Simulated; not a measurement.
# H7NOSi3: a spread of methods and bases, part 2 of 2

Gaussian basis; the settings change from run to run. Earlier steps stand in the parts before.

**8. PBEsol/x2c-TZVPPall**

This run has density fitting with cc-pVTZ-jkfit, D4 dispersion.

Input file in.yaml:

```yaml
crystal:
  periodic: [false, false, false]
  atoms:
    - {symbol: O, position_ang: [1.909421, 2.022222, 0.432699]}
    - {symbol: Si, position_ang: [0.378156, 2.013260, -0.168035]}
    - {symbol: N, position_ang: [-0.127848, 0.329669, -0.102416]}
    - {symbol: Si, position_ang: [0.775775, -1.048153, 0.463767]}
    - {symbol: Si, position_ang: [-1.749177, 0.011307, -0.683995]}
    - {symbol: H, position_ang: [2.346864, 1.216756, 0.730220]}
    - {symbol: H, position_ang: [0.954965, -2.045805, -0.621813]}
    - {symbol: H, position_ang: [0.086063, -1.699453, 1.606664]}
    - {symbol: H, position_ang: [2.127072, -0.621716, 0.924569]}
    - {symbol: H, position_ang: [-1.708865, -0.952656, -1.814968]}
    - {symbol: H, position_ang: [-2.579212, -0.578718, 0.398959]}
    - {symbol: H, position_ang: [-2.336213, 1.298187, -1.131650]}
basis:
  gaussian: {orbitals: x2c-TZVPPall, fitting: {mean_field: cc-pVTZ-jkfit}}
hamiltonian: {xc: {name: PBEsol}, dispersion: d4}
output: {forces: true}
```

The run is started by

```bash
> dft run in.yaml --threads 4 --pin off --events-out ev --progress --plain --max-ram 10444MiB
```

Output (excerpt; [...] marks lines left out):

```text
Functional definition: PBEsol
  name "PBEsol"
  cite "Perdew et al., Phys. Rev. Lett. 100, 136406 (2008) doi:10.1103/PhysRevLett.100.136406"
  cite "Perdew, Burke & Ernzerhof, Phys. Rev. Lett. 77, 3865 (1996) doi:10.1103/PhysRevLett.77.3865"
  parent pbesol
[...]
731 factors; integrals over basis functions are off by at most 1.0e0 eV
[...]
mean field -27266.81882435 eV, -1002.0371096814 hartree, gradient 4.2e-5 eV, S^2 0.000000; 0 other end points of the search recorded, 0 dependent functions left out
[...]
reference -27266.81887188 eV, -1002.0371114279 hartree; 32, 32 occupied and 254, 254 virtual orbitals, 731 factors
Total energy: -27266.94378307 eV, -1002.0417018294 hartree
Relativity: scalar
Atom 0 at     1.909421     2.022222     0.432699 Å, force     0.006135     0.574715    -0.088980 eV/Å
Atom 1 at     0.378156     2.013260    -0.168035 Å, force    -0.239899     0.191091    -0.123418 eV/Å
Atom 2 at    -0.127848     0.329669    -0.102416 Å, force     0.002387    -0.006401     0.000704 eV/Å
Atom 3 at     0.775775    -1.048153     0.463767 Å, force    -0.073126    -0.004444    -0.025255 eV/Å
Atom 4 at    -1.749177     0.011307    -0.683995 Å, force     0.035337    -0.047229     0.020870 eV/Å
Atom 5 at     2.346864     1.216756     0.730220 Å, force     0.278040    -0.600497     0.203283 eV/Å
Atom 6 at     0.954965    -2.045805    -0.621813 Å, force     0.034851    -0.133049    -0.147126 eV/Å
Atom 7 at     0.086063    -1.699453     1.606664 Å, force    -0.085118    -0.086119     0.160836 eV/Å
Atom 8 at     2.127072    -0.621716     0.924569 Å, force     0.210492     0.109461     0.065362 eV/Å
Atom 9 at    -1.708865    -0.952656    -1.814968 Å, force     0.004308    -0.126306    -0.155535 eV/Å
Atom 10 at    -2.579212    -0.578718     0.398959 Å, force    -0.113599    -0.075614     0.146318 eV/Å
Atom 11 at    -2.336213     1.298187    -1.131650 Å, force    -0.059809     0.204392    -0.057059 eV/Å
Dipole moment:     0.025586    -0.378470     0.068705 e Å
```

It took 1.6 s on 4 threads of Intel Xeon 6975P-C, shared host.

Largest force 0.692 eV/Å, dipole 1.85 D.

**9. LC-wPBE/aug-cc-pVDZ**

Options: charge -1, multiplicity 2, atoms shaken by 0.15 Å, relativity set to none.

Input file in.yaml:

```yaml
crystal:
  periodic: [false, false, false]
  atoms:
    - {symbol: O, position_ang: [1.746697, 2.115826, 0.463536]}
    - {symbol: Si, position_ang: [0.443421, 2.115018, -0.036020]}
    - {symbol: N, position_ang: [0.004434, 0.492215, -0.269597]}
    - {symbol: Si, position_ang: [0.782124, -0.990824, 0.288917]}
    - {symbol: Si, position_ang: [-2.015853, 0.011574, -0.450231]}
    - {symbol: H, position_ang: [2.262842, 1.068721, 0.766906]}
    - {symbol: H, position_ang: [0.755457, -2.024582, -0.660096]}
    - {symbol: H, position_ang: [0.162602, -1.525048, 1.293026]}
    - {symbol: H, position_ang: [2.164088, -0.458858, 0.765079]}
    - {symbol: H, position_ang: [-1.672703, -1.100690, -1.590554]}
    - {symbol: H, position_ang: [-2.722093, -0.576535, 0.366776]}
    - {symbol: H, position_ang: [-2.586720, 1.390833, -1.377009]}
basis:
  gaussian: {orbitals: aug-cc-pVDZ}
total_charge: -1
magnetization: {spin_polarized: true, initial_magnetization: 1}
hamiltonian: {xc: {name: LC-wPBE}, pseudopotentials: {relativity: none}}
output: {forces: true}
```

Same command.

Output (excerpt; [...] marks lines left out):

```text
Functional definition: LC-wPBE
  name "LC-wPBE"
  cite "Vydrov & Scuseria, J. Chem. Phys. 125, 234109 (2006) doi:10.1063/1.2409292"
  cite "Heyd & Scuseria, J. Chem. Phys. 120, 7274 (2004) doi:10.1063/1.1668634"
  cite "Ernzerhof & Perdew, J. Chem. Phys. 109, 3313 (1998) doi:10.1063/1.476928"
  cite "Perdew, Burke & Ernzerhof, Phys. Rev. Lett. 77, 3865 (1996) doi:10.1103/PhysRevLett.77.3865"
  parent pbe
[...]
1840 factors; their error is unknown
912 factors; integrals over basis functions are off by at most 9.9e-6 eV
[...]
mean field -27269.33723730 eV, -1002.1296596502 hartree, gradient 1.0e-6 eV, S^2 0.756613; 6 other end points of the search recorded, 0 dependent functions left out
[...]
reference -27269.33723732 eV, -1002.1296596507 hartree; 33, 32 occupied and 157, 158 virtual orbitals, 1840 factors
Total energy: -27269.33723732 eV, -1002.1296596507 hartree
[...]
Atom 2 at     0.004434     0.492215    -0.269597 Å, force    -1.029519    -2.437925     0.103266 eV/Å
Atom 3 at     0.782124    -0.990824     0.288917 Å, force     1.804703     5.276937    -3.202790 eV/Å
Atom 4 at    -2.015853     0.011574    -0.450231 Å, force     5.653134     5.460575    -8.425517 eV/Å
Atom 5 at     2.262842     1.068721     0.766906 Å, force    -2.221092     4.229413    -1.409419 eV/Å
Atom 6 at     0.755457    -2.024582    -0.660096 Å, force     0.695466    -1.393421    -1.569423 eV/Å
Atom 7 at     0.162602    -1.525048     1.293026 Å, force    -2.433639    -2.189204     4.689964 eV/Å
Atom 8 at     2.164088    -0.458858     0.765079 Å, force     0.021398    -0.727366    -0.092248 eV/Å
Atom 9 at    -1.672703    -1.100690    -1.590554 Å, force    -0.329897     0.935314     1.121710 eV/Å
Atom 10 at    -2.722093    -0.576535     0.366776 Å, force    -5.520934    -3.928429     5.618180 eV/Å
Atom 11 at    -2.586720     1.390833    -1.377009 Å, force     0.494606    -2.215317     1.640557 eV/Å
Dipole moment:     1.552623    -0.377007     0.583346 e Å
```

It took 16 s on 4 threads of Intel Xeon 6975P-C, shared host; peak memory 1.2 GiB.

Largest force 21.333 eV/Å, ⟨S²⟩ 0.757.

**10. wPBEh/6-31++G****

Options: density fitting with cc-pVTZ-jkfit.

Input file in.yaml:

```yaml
crystal:
  periodic: [false, false, false]
  atoms:
    - {symbol: O, position_ang: [1.909421, 2.022222, 0.432699]}
    - {symbol: Si, position_ang: [0.378156, 2.013260, -0.168035]}
    - {symbol: N, position_ang: [-0.127848, 0.329669, -0.102416]}
    - {symbol: Si, position_ang: [0.775775, -1.048153, 0.463767]}
    - {symbol: Si, position_ang: [-1.749177, 0.011307, -0.683995]}
    - {symbol: H, position_ang: [2.346864, 1.216756, 0.730220]}
    - {symbol: H, position_ang: [0.954965, -2.045805, -0.621813]}
    - {symbol: H, position_ang: [0.086063, -1.699453, 1.606664]}
    - {symbol: H, position_ang: [2.127072, -0.621716, 0.924569]}
    - {symbol: H, position_ang: [-1.708865, -0.952656, -1.814968]}
    - {symbol: H, position_ang: [-2.579212, -0.578718, 0.398959]}
    - {symbol: H, position_ang: [-2.336213, 1.298187, -1.131650]}
basis:
  gaussian: {orbitals: "6-31++G**", fitting: {mean_field: cc-pVTZ-jkfit}}
hamiltonian: {xc: {name: wPBEh}}
output: {forces: true}
```

The command is unchanged.

Output (excerpt; [...] marks lines left out):

```text
Functional definition: wPBEh
  name "wPBEh"
  cite "Heyd, Scuseria & Ernzerhof, J. Chem. Phys. 118, 8207 (2003) doi:10.1063/1.1564060"
  cite "Krukau, Vydrov, Izmaylov & Scuseria, J. Chem. Phys. 125, 224106 (2006) doi:10.1063/1.2404663"
  cite "Heyd & Scuseria, J. Chem. Phys. 120, 7274 (2004) doi:10.1063/1.1668634"
  cite "Ernzerhof & Perdew, J. Chem. Phys. 109, 3313 (1998) doi:10.1063/1.476928"
  cite "Perdew, Burke & Ernzerhof, Phys. Rev. Lett. 77, 3865 (1996) doi:10.1103/PhysRevLett.77.3865"
  parent pbe
[...]
731 factors; integrals over basis functions are off by at most 1.6e-1 eV
731 factors; integrals over basis functions are off by at most 7.1e-7 eV
[...]
mean field -27272.26982334 eV, -1002.2374301991 hartree, gradient 3.7e-5 eV, S^2 0.000000; 0 other end points of the search recorded, 0 dependent functions left out
[...]
Atom 2 at    -0.127848     0.329669    -0.102416 Å, force     0.063586     0.051616     0.015385 eV/Å
Atom 3 at     0.775775    -1.048153     0.463767 Å, force     0.149138    -0.356164     0.115926 eV/Å
Atom 4 at    -1.749177     0.011307    -0.683995 Å, force    -0.343787    -0.089318    -0.121424 eV/Å
Atom 5 at     2.346864     1.216756     0.730220 Å, force     0.130390    -0.067795     0.062372 eV/Å
Atom 6 at     0.954965    -2.045805    -0.621813 Å, force     0.008724    -0.025765    -0.025746 eV/Å
Atom 7 at     0.086063    -1.699453     1.606664 Å, force    -0.013234    -0.018068     0.030035 eV/Å
Atom 8 at     2.127072    -0.621716     0.924569 Å, force     0.031480     0.026566     0.008374 eV/Å
Atom 9 at    -1.708865    -0.952656    -1.814968 Å, force    -0.003566    -0.021789    -0.030681 eV/Å
Atom 10 at    -2.579212    -0.578718     0.398959 Å, force    -0.024707    -0.012485     0.025548 eV/Å
Atom 11 at    -2.336213     1.298187    -1.131650 Å, force    -0.015374     0.022963    -0.009123 eV/Å
Dipole moment:    -0.019410    -0.445432     0.061439 e Å
```

Wall time 1.4 s (4 threads of Intel Xeon 6975P-C, shared host).

Largest force 0.702 eV/Å, dipole 2.16 D.

**11. All runs side by side**

```tsv
level	charge	multiplicity	geometry	functions	energy (eV)	time
BHLYP/def2-TZVPD	0	1	relaxed	269	-27286.689	16 s
rPW86-PBE/aug-pcseg-2	0	1	relaxed	403	-27321.034	8.5 s
PBE0-DH/cc-pVTZ	0	3	shaken	260	-27269.403	16 s
PBE0-DH/def2-TZVPD	0	3	shaken	269	-27258.381	45 s
rPW86-PBE/def2-mTZVPP	0	1	shaken	164	-27317.423	2.2 s
B3LYP/6-31++G**	0	1	shaken	149	-27286.428	1.7 s
PBEsol/x2c-TZVPPall	0	1	relaxed	286	-27266.944	1.6 s
LC-wPBE/aug-cc-pVDZ	-1	2	shaken	190	-27269.337	16 s
wPBEh/6-31++G**	0	1	relaxed	149	-27272.270	1.4 s
```

**12. Outcome**

This closing draws on all 2 parts.

```
                                         quantity                     value
                                             runs                         9
                                         quickest    wPBEh/6-31++G**, 1.4 s
                                          slowest  PBE0-DH/def2-TZVPD, 45 s
spread of total energies, same state and geometry                   54.1 eV
                  dipole, same state and geometry            1.82 to 2.16 D
```

What this shows: PBE0-DH/def2-TZVPD took 32 times as long as wPBEh/6-31++G**. The jobs differ in tasks and options as well as level. Total energies at one charge and spin differ by 54 eV between levels, so only differences within one level mean anything. Some of these runs are scalar-relativistic and others not, which shifts the totals of all-electron atoms past neon by several eV an atom and more; core potentials, where a basis has them, take the core out of the total altogether. At the PBE0-D4/def2-TZVP geometry and in the same state, the sound runs without point charges leave forces up to 0.74 eV/Å (rPW86-PBE/aug-pcseg-2), against 8.1 eV/Å where the atoms were moved. At that geometry and state the dipole changes by 19 % between the lowest and highest value.
